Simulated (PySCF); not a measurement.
# C₆H₅F: a look at the electrons

For C₆H₅F, the scripts below see where an electron leaves and enters, localise its valence orbitals and treat its π system by CASSCF and NEVPT2.

The runs use PySCF 2.14.0; levels as typed in each script, gas phase, geometry from GFN2-xTB.

## Step 1: Starting geometry

SMILES `Fc1ccccc1`, 12 atoms, charge 0, spin multiplicity 1.

Bond lengths: F1–C2 1.351 Å, C2–C3 1.383 Å, C2–C7 1.383 Å, C3–C4 1.384 Å, C3–H8 1.079 Å, C4–C5 1.385 Å, C4–H9 1.079 Å, C5–C6 1.385 Å, C5–H10 1.079 Å, C6–C7 1.384 Å, C6–H11 1.079 Å, C7–H12 1.079 Å. Angles: F1–C2–C3 118.9°, F1–C2–C7 118.9°, C3–C2–C7 122.1°, C2–C3–C4 118.6°, C2–C3–H8 119.8°, C4–C3–H8 121.6°, C3–C4–C5 120.3°, C3–C4–H9 119.6°, C5–C4–H9 120.1°, C4–C5–C6 120.2°, C4–C5–H10 119.9°, C6–C5–H10 119.9°, C5–C6–C7 120.3°, C5–C6–H11 120.1°, C7–C6–H11 119.6°, C2–C7–C6 118.5°, C2–C7–H12 119.8°, C6–C7–H12 121.6°.

Coordinates:

```mol
C6H5F
  3D, bonds by distance, orders not assigned

 12 12  0  0  0  0  0  0  0  0999 V2000
    2.2747    0.0001    0.0000 F   0  0
    0.9240   -0.0001    0.0000 C   0  0
    0.2549   -1.2101    0.0000 C   0  0
   -1.1292   -1.2007    0.0000 C   0  0
   -1.8196    0.0000    0.0000 C   0  0
   -1.1292    1.2007    0.0000 C   0  0
    0.2549    1.2101    0.0000 C   0  0
    0.8146   -2.1322    0.0000 H   0  0
   -1.6687   -2.1357    0.0000 H   0  0
   -2.8990    0.0003    0.0000 H   0  0
   -1.6687    2.1357    0.0000 H   0  0
    0.8146    2.1322    0.0000 H   0  0
  1  2  8  0
  2  3  8  0
  3  4  8  0
  4  5  8  0
  5  6  8  0
  6  7  8  0
  3  8  8  0
  4  9  8  0
  5 10  8  0
  6 11  8  0
  7 12  8  0
  2  7  8  0
M  END
```

## Step 2: Removing and adding an electron (PBE0/cc-pvdz)

Input file input.py:

```python
import numpy as np
from pyscf import gto, scf, dft
from pyscf.scf import atom_ks, atom_hf
from scipy.linalg import block_diag

def solve(mol, dm0=None, hcore=None):
    mf = (dft.UKS if mol.spin else dft.RKS)(mol, xc='pbe0')
    mf.grids.level = 3
    mf = mf.density_fit(auxbasis='def2-universal-jkfit')
    mf.conv_tol, mf.max_cycle = 1e-8, 80
    if hcore is not None:
        mf.get_hcore = lambda *args: hcore
    mf.kernel(dm0)
    if not mf.converged:
        mf = mf.newton().run(mf.mo_coeff, mf.mo_occ, max_cycle=30)
    assert mf.converged, 'SCF not converged'
    return mf

mol = gto.M(atom='''
F      2.27468     0.00008     0.00000
C      0.92396    -0.00011     0.00000
C      0.25494    -1.21010     0.00000
C     -1.12915    -1.20073     0.00000
C     -1.81963     0.00003     0.00000
C     -1.12917     1.20068     0.00000
C      0.25492     1.21008     0.00000
H      0.81459    -2.13216     0.00000
H     -1.66867    -2.13573     0.00000
H     -2.89904     0.00025     0.00000
H     -1.66870     2.13568     0.00000
H      0.81456     2.13215     0.00000
''', basis='cc-pvdz', charge=0, spin=0, verbose=4)
mf = solve(mol)
out = dict(e0=mf.e_tot, dm0=mf.make_rdm1(), c=mf.mo_coeff, occ=mf.mo_occ, eps=mf.mo_energy)
for name, dq, spin in [('cation', 1, 1), ('anion', -1, 1)]:
    ion = mol.copy().set(charge=mol.charge + dq, spin=spin).build()
    mi = solve(ion)
    if spin and dq > 0 and mol.nao < 130:
        c, _, stable, _ = mi.stability(return_status=True)
        if not stable:
            mi = solve(ion, mi.make_rdm1(c, mi.mo_occ))
    print(name, 'vertical energy change / eV', (mi.e_tot - mf.e_tot) * 27.211386)
    out.update({'e_' + name: mi.e_tot, 'dm_' + name: mi.make_rdm1(), 's2_' + name: mi.spin_square()[0], 'eps_' + name: mi.mo_energy, 'occ_' + name: mi.mo_occ})
# spherically averaged free atoms, for the promolecule
atm = atom_ks.get_atm_nrks(mol, xc='pbe0')
pro = block_diag(*[(atm[a[0]][2] * atm[a[0]][3]) @ atm[a[0]][2].T for a in mol._atom])
np.savez('result.npz', pro=pro, **out)
```

On the command line:

```
$ OMP_NUM_THREADS=1 python input.py
```

What it wrote:

```text
[ENV] PYSCF_TMPDIR <dir>
[ENV] PYSCF_MAX_MEMORY 1375
[INPUT] verbose = 4
[INPUT] num. atoms = 12
[INPUT] num. electrons = 50
[INPUT] charge = 0
[INPUT] spin (= nelec alpha-beta = 2S) = 0
[INPUT] symmetry False subgroup None
[INPUT] Mole.unit = angstrom
[INPUT] Symbol           X                Y                Z      unit          X                Y                Z       unit  Magmom
[INPUT]  1 F      2.274680000000   0.000080000000   0.000000000000 AA    4.298522221026   0.000151178090   0.000000000000 Bohr   0.0
[INPUT]  2 C      0.923960000000  -0.000110000000   0.000000000000 AA    1.746031350053  -0.000207869874   0.000000000000 Bohr   0.0
[INPUT]  3 C      0.254940000000  -1.210100000000   0.000000000000 AA    0.481766778197  -2.286757583336   0.000000000000 Bohr   0.0
[INPUT]  4 C     -1.129150000000  -1.200730000000   0.000000000000 AA   -2.133784253553  -2.269050849549   0.000000000000 Bohr   0.0
[INPUT]  5 C     -1.819630000000   0.000030000000   0.000000000000 AA   -3.438602348042   0.000056691784   0.000000000000 Bohr   0.0
[INPUT]  6 C     -1.129170000000   1.200680000000   0.000000000000 AA   -2.133822048075   2.268956363243   0.000000000000 Bohr   0.0
[INPUT]  7 C      0.254920000000   1.210080000000   0.000000000000 AA    0.481728983674   2.286719788814   0.000000000000 Bohr   0.0
[INPUT]  8 H      0.814590000000  -2.132160000000   0.000000000000 AA    1.539352003809  -4.029198453753   0.000000000000 Bohr   0.0
[INPUT]  9 H     -1.668670000000  -2.135730000000   0.000000000000 AA   -3.153329292278  -4.035944776017   0.000000000000 Bohr   0.0
[INPUT] 10 H     -2.899040000000   0.000250000000   0.000000000000 AA   -5.478391624159   0.000472431531   0.000000000000 Bohr   0.0
[INPUT] 11 H     -1.668700000000   2.135680000000   0.000000000000 AA   -3.153385984062   4.035850289711   0.000000000000 Bohr   0.0
[INPUT] 12 H      0.814560000000   2.132150000000   0.000000000000 AA    1.539295312026   4.029179556491   0.000000000000 Bohr   0.0

nuclear repulsion = 270.525057043974
number of shells = 50
number of NR pGTOs = 217
number of NR cGTOs = 123
basis = cc-pvdz
ecp = {}

******** <class 'pyscf.df.df_jk.DFRKS'> ********
method = DFRKS
initial guess = minao
damping factor = 0
level_shift factor = 0
DIIS = <class 'pyscf.scf.diis.CDIIS'>
diis_start_cycle = 1
diis_space = 8
diis_damp = 0
SCF conv_tol = 1e-08
SCF conv_tol_grad = None
SCF max_cycles = 80
direct_scf = False
XC library pyscf.dft.libxc version 7.0.0
    S. Lehtola, C. Steigemann, M. J.T. Oliveira, and M. A.L. Marques.,  SoftwareX 7, 1–5 (2018)
XC functionals = pbe0
    C. Adamo and V. Barone.,  J. Chem. Phys. 110, 6158 (1999)
    M. Ernzerhof and G. E. Scuseria.,  J. Chem. Phys. 110, 5029 (1999)
radial grids:
    Treutler-Ahlrichs [JCP 102, 346 (1995); DOI:10.1063/1.469408] (M4) radial grids

becke partition: Becke, JCP 88, 2547 (1988); DOI:10.1063/1.454033
pruning grids: <function nwchem_prune at 0x758c1c181ee0>
grids dens level: 3
symmetrized grids: False
atomic radii adjust function: <function treutler_atomic_radii_adjust at 0x758c1c1823e0>
small_rho_cutoff = 0
Set gradient conv threshold to 0.0001
Initial guess from minao.
tot grids = 148016
******** <class 'pyscf.df.df.DF'> ********
auxbasis = def2-universal-jkfit
init E= -332.355253135351
[... the frontier-level lines of each cycle are left out ...]
cycle= 1 E= -331.084407562087  delta_E= 1.27  |g|= 0.496  |ddm|= 3.64
cycle= 2 E= -331.057110217855  delta_E= 0.0273  |g|= 0.635  |ddm|= 1.14
cycle= 3 E= -331.133171904115  delta_E= -0.0761  |g|= 0.0886  |ddm|= 0.646
cycle= 4 E= -331.135082884885  delta_E= -0.00191  |g|= 0.0325  |ddm|= 0.115
cycle= 5 E= -331.135355515969  delta_E= -0.000273  |g|= 0.00954  |ddm|= 0.0365
cycle= 6 E= -331.135376774953  delta_E= -2.13e-05  |g|= 0.00254  |ddm|= 0.0113
cycle= 7 E= -331.135378330449  delta_E= -1.56e-06  |g|= 0.000527  |ddm|= 0.00312
cycle= 8 E= -331.135378389815  delta_E= -5.94e-08  |g|= 0.000113  |ddm|= 0.000606
cycle= 9 E= -331.135378392727  delta_E= -2.91e-09  |g|= 1.53e-05  |ddm|= 0.000125
Extra cycle  E= -331.135378392732  delta_E= -5.12e-12  |g|= 1.46e-05  |ddm|= 2.6e-05
converged SCF energy = -331.135378392732

******** <class 'pyscf.df.df_jk.DFUKS'> ********
method = DFUKS
initial guess = minao
damping factor = 0
level_shift factor = 0
DIIS = <class 'pyscf.scf.diis.CDIIS'>
diis_start_cycle = 1
diis_space = 8
diis_damp = 0
SCF conv_tol = 1e-08
SCF conv_tol_grad = None
SCF max_cycles = 80
direct_scf = False
number electrons alpha = 25  beta = 24
XC library pyscf.dft.libxc version 7.0.0
    S. Lehtola, C. Steigemann, M. J.T. Oliveira, and M. A.L. Marques.,  SoftwareX 7, 1–5 (2018)
XC functionals = pbe0
    C. Adamo and V. Barone.,  J. Chem. Phys. 110, 6158 (1999)
    M. Ernzerhof and G. E. Scuseria.,  J. Chem. Phys. 110, 5029 (1999)
radial grids:
    Treutler-Ahlrichs [JCP 102, 346 (1995); DOI:10.1063/1.469408] (M4) radial grids

becke partition: Becke, JCP 88, 2547 (1988); DOI:10.1063/1.454033
pruning grids: <function nwchem_prune at 0x758c1c181ee0>
grids dens level: 3
symmetrized grids: False
atomic radii adjust function: <function treutler_atomic_radii_adjust at 0x758c1c1823e0>
small_rho_cutoff = 0
Set gradient conv threshold to 0.0001
tot grids = 148016
******** <class 'pyscf.df.df.DF'> ********
auxbasis = def2-universal-jkfit
init E= -332.355253135351


cycle= 1 E= -330.741685822388  delta_E= 1.61  |g|= 0.36  |ddm|= 2.56
cycle= 2 E= -330.652835904338  delta_E= 0.0888  |g|= 0.623  |ddm|= 0.855
cycle= 3 E= -330.796835472249  delta_E= -0.144  |g|= 0.0669  |ddm|= 0.555
cycle= 4 E= -330.79837815499  delta_E= -0.00154  |g|= 0.0297  |ddm|= 0.0741
cycle= 5 E= -330.798810209683  delta_E= -0.000432  |g|= 0.0107  |ddm|= 0.0334
cycle= 6 E= -330.79886804251  delta_E= -5.78e-05  |g|= 0.00587  |ddm|= 0.0141
cycle= 7 E= -330.798892406678  delta_E= -2.44e-05  |g|= 0.00117  |ddm|= 0.00758
...
cycle= 1 E= -330.954101727435  delta_E=  1.4  |g|= 0.479  |ddm|=  2.7
cycle= 2 E= -330.919903193845  delta_E= 0.0342  |g|= 0.563  |ddm|= 1.21
cycle= 3 E= -331.070968314118  delta_E= -0.151  |g|= 0.0604  |ddm|= 0.611
cycle= 4 E= -331.07261232894  delta_E= -0.00164  |g|= 0.0285  |ddm|= 0.0997
cycle= 5 E= -331.073065336634  delta_E= -0.000453  |g|= 0.00584  |ddm|= 0.0341
cycle= 6 E= -331.073091711071  delta_E= -2.64e-05  |g|= 0.00346  |ddm|= 0.00951
cycle= 7 E= -331.073101017437  delta_E= -9.31e-06  |g|= 0.00128  |ddm|= 0.00468
cycle= 8 E= -331.073103325804  delta_E= -2.31e-06  |g|= 0.000354  |ddm|= 0.00337
cycle= 9 E= -331.073103392653  delta_E= -6.68e-08  |g|= 0.000167  |ddm|= 0.000619
cycle= 10 E= -331.073103409341  delta_E= -1.67e-08  |g|= 6.86e-05  |ddm|= 0.000238
cycle= 11 E= -331.073103413355  delta_E= -4.01e-09  |g|= 4.48e-05  |ddm|= 0.000136
Extra cycle  E= -331.073103412692  delta_E= 6.63e-10  |g|= 7.11e-05  |ddm|= 0.000145
converged SCF energy = -331.073103412692  <S^2> = 0.76279514  2S+1 = 2.0127545
anion vertical energy change / eV 1.6945885200324324
Spherically averaged atomic KS for {'F', 'C', 'H'}

******** <class 'pyscf.scf.atom_ks.AtomSphAverageRKS'> ********
method = AtomSphAverageRKS
initial guess = vsap
damping factor = 0
level_shift factor = 0
diis_start_cycle = 1
diis_space = 12
SCF conv_tol = 1e-09
SCF conv_tol_grad = None
SCF max_cycles = 50
direct_scf = True
direct_scf_tol = 1e-13
XC library pyscf.dft.libxc version 7.0.0
    S. Lehtola, C. Steigemann, M. J.T. Oliveira, and M. A.L. Marques.,  SoftwareX 7, 1–5 (2018)
XC functionals = pbe0
    C. Adamo and V. Barone.,  J. Chem. Phys. 110, 6158 (1999)
    M. Ernzerhof and G. E. Scuseria.,  J. Chem. Phys. 110, 5029 (1999)
radial grids:
    Treutler-Ahlrichs [JCP 102, 346 (1995); DOI:10.1063/1.469408] (M4) radial grids

becke partition: Becke, JCP 88, 2547 (1988); DOI:10.1063/1.454033
pruning grids: <function nwchem_prune at 0x758c1c181ee0>
grids dens level: 3
symmetrized grids: False
atomic radii adjust function: <function treutler_atomic_radii_adjust at 0x758c1c1823e0>
User specified grid scheme (100, 434)
small_rho_cutoff = 0
Set gradient conv threshold to 3.16228e-05
tot grids = 25232
init E= 170.993919702646
cycle= 1 E= 170.993162879321  delta_E= -0.000757  |g|=    0  |ddm|= 0.0487
cycle= 2 E= 170.99314887128  delta_E= -1.4e-05  |g|=    0  |ddm|= 0.0153
cycle= 3 E= 170.993120030937  delta_E= -2.88e-05  |g|=    0  |ddm|= 0.00795
cycle= 4 E= 170.993119903294  delta_E= -1.28e-07  |g|=    0  |ddm|= 0.00156
cycle= 5 E= 170.993119608159  delta_E= -2.95e-07  |g|=    0  |ddm|= 0.000785
cycle= 6 E= 170.993119607296  delta_E= -8.62e-10  |g|=    0  |ddm|= 0.000129
Extra cycle  E= 170.993119606691  delta_E= -6.05e-10  |g|=    0  |ddm|= 0.000108
Atomic HF for atom  F  converged. SCF energy = 170.993119606691

******** <class 'pyscf.scf.atom_ks.AtomSphAverageRKS'> ********
method = AtomSphAverageRKS
initial guess = vsap
damping factor = 0
level_shift factor = 0
diis_start_cycle = 1
diis_space = 12
SCF conv_tol = 1e-09
SCF conv_tol_grad = None
SCF max_cycles = 50
direct_scf = True
direct_scf_tol = 1e-13
XC library pyscf.dft.libxc version 7.0.0
    S. Lehtola, C. Steigemann, M. J.T. Oliveira, and M. A.L. Marques.,  SoftwareX 7, 1–5 (2018)
XC functionals = pbe0
    C. Adamo and V. Barone.,  J. Chem. Phys. 110, 6158 (1999)
    M. Ernzerhof and G. E. Scuseria.,  J. Chem. Phys. 110, 5029 (1999)
radial grids:
    Treutler-Ahlrichs [JCP 102, 346 (1995); DOI:10.1063/1.469408] (M4) radial grids

becke partition: Becke, JCP 88, 2547 (1988); DOI:10.1063/1.454033
pruning grids: <function nwchem_prune at 0x758c1c181ee0>
grids dens level: 3
symmetrized grids: False
atomic radii adjust function: <function treutler_atomic_radii_adjust at 0x758c1c1823e0>
User specified grid scheme (100, 434)
small_rho_cutoff = 0
Set gradient conv threshold to 3.16228e-05
tot grids = 24752
init E= 232.86994703247
cycle= 1 E= 232.857780205681  delta_E= -0.0122  |g|=    0  |ddm|= 0.396
cycle= 2 E= 232.854948509319  delta_E= -0.00283  |g|=    0  |ddm|= 0.167
cycle= 3 E= 232.854106637037  delta_E= -0.000842  |g|=    0  |ddm|= 0.0861
cycle= 4 E= 232.853942996807  delta_E= -0.000164  |g|=    0  |ddm|= 0.041
cycle= 5 E= 232.853894584628  delta_E= -4.84e-05  |g|=    0  |ddm|= 0.0206
cycle= 6 E= 232.853885211734  delta_E= -9.37e-06  |g|=    0  |ddm|= 0.00983
cycle= 7 E= 232.853882447324  delta_E= -2.76e-06  |g|=    0  |ddm|= 0.00491
cycle= 8 E= 232.853881910516  delta_E= -5.37e-07  |g|=    0  |ddm|= 0.00235
cycle= 9 E= 232.853881752312  delta_E= -1.58e-07  |g|=    0  |ddm|= 0.00118
cycle= 10 E= 232.853881721568  delta_E= -3.07e-08  |g|=    0  |ddm|= 0.000563
cycle= 11 E= 232.853881712509  delta_E= -9.06e-09  |g|=    0  |ddm|= 0.000281
cycle= 12 E= 232.853881710748  delta_E= -1.76e-09  |g|=    0  |ddm|= 0.000135
cycle= 13 E= 232.853881710105  delta_E= -6.44e-10  |g|=    0  |ddm|= 3.95e-05
Extra cycle  E= 232.853881710095  delta_E= -9.89e-12  |g|=    0  |ddm|= 1.01e-05
Atomic HF for atom  C  converged. SCF energy = 232.853881710095

******** <class 'pyscf.scf.atom_ks.AtomSphAverageRKS'> ********
method = AtomSphAverageRKS
initial guess = vsap
damping factor = 0
level_shift factor = 0
diis_start_cycle = 1
diis_space = 12
SCF conv_tol = 1e-09
SCF conv_tol_grad = None
SCF max_cycles = 50
direct_scf = True
direct_scf_tol = 1e-13
XC library pyscf.dft.libxc version 7.0.0
    S. Lehtola, C. Steigemann, M. J.T. Oliveira, and M. A.L. Marques.,  SoftwareX 7, 1–5 (2018)
XC functionals = pbe0
    C. Adamo and V. Barone.,  J. Chem. Phys. 110, 6158 (1999)
    M. Ernzerhof and G. E. Scuseria.,  J. Chem. Phys. 110, 5029 (1999)
radial grids:
    Treutler-Ahlrichs [JCP 102, 346 (1995); DOI:10.1063/1.469408] (M4) radial grids

becke partition: Becke, JCP 88, 2547 (1988); DOI:10.1063/1.454033
pruning grids: <function nwchem_prune at 0x758c1c181ee0>
grids dens level: 3
symmetrized grids: False
atomic radii adjust function: <function treutler_atomic_radii_adjust at 0x758c1c1823e0>
User specified grid scheme (100, 434)
small_rho_cutoff = 0
Set gradient conv threshold to 3.16228e-05
tot grids = 26240
init E= 270.098332823701
cycle= 1 E= 270.090947426829  delta_E= -0.00739  |g|=    0  |ddm|= 0.207
cycle= 2 E= 270.090933028631  delta_E= -1.44e-05  |g|=    0  |ddm|= 0.00911
cycle= 3 E= 270.090932973436  delta_E= -5.52e-08  |g|=    0  |ddm|= 0.000564
cycle= 4 E= 270.09093297323  delta_E= -2.07e-10  |g|=    0  |ddm|= 3.45e-05
Extra cycle  E= 270.090932973229  delta_E= -7.96e-13  |g|=    0  |ddm|= 2.11e-06
Atomic HF for atom  H  converged. SCF energy = 270.090932973229
```

Wall time 4.3 min (1 thread of Intel Xeon Platinum 8488C (Sapphire Rapids), shared host); peak memory 0.73 GiB.

The free atoms at the end serve only for the promolecule density; their printed energies are not used.

## Step 3: Analysis of result.npz

Fukui function at fixed geometry.

f⁺ (Hirshfeld-condensed), largest first: C4 and C6 (0.13 each), C3 and C7 (0.13 each) and H8 and H12 (0.07 each); the vertical electron affinity is −1.70 eV (negative: the extra electron isn't bound in the gas phase and is held by the finite basis). Orbital relaxation makes it negative in places (0.20 e in all).

```csv
atom,f⁺,charge
F1,+0.05,−0.08
C2,+0.06,+0.08
C3,+0.13,−0.07
C4,+0.13,−0.04
C5,+0.06,−0.05
C6,+0.13,−0.04
C7,+0.13,−0.07
H8,+0.07,+0.05
H9,+0.07,+0.05
H10,+0.05,+0.05
H11,+0.07,+0.05
H12,+0.07,+0.05
```

Dual descriptor f⁺ − f⁻.

Electrophilic (positive): C4 and C6 (+0.05) and C3 and C7 (+0.04). Nucleophilic (negative): C5 (−0.10) and C2 (−0.07). f⁻ (Hirshfeld-condensed), largest first: C5 (0.16), C2 (0.13) and F1 (0.11); the vertical ionisation energy is 9.16 eV. f⁺ (Hirshfeld-condensed), largest first: C4 and C6 (0.13 each), C3 and C7 (0.13 each) and H8 and H12 (0.07 each); the vertical electron affinity is −1.70 eV (negative: the extra electron isn't bound in the gas phase and is held by the finite basis).

| atom | f⁻ | f⁺ | charge |
| --- | --- | --- | --- |
| F1 | +0.11 | +0.05 | −0.08 |
| C2 | +0.13 | +0.06 | +0.08 |
| C3 | +0.09 | +0.13 | −0.07 |
| C4 | +0.08 | +0.13 | −0.04 |
| C5 | +0.16 | +0.06 | −0.05 |
| C6 | +0.08 | +0.13 | −0.04 |
| C7 | +0.09 | +0.13 | −0.07 |
| H8 | +0.05 | +0.07 | +0.05 |
| H9 | +0.05 | +0.07 | +0.05 |
| H10 | +0.06 | +0.05 | +0.05 |
| H11 | +0.05 | +0.07 | +0.05 |
| H12 | +0.05 | +0.07 | +0.05 |

(Continued in part 2 of 3.)
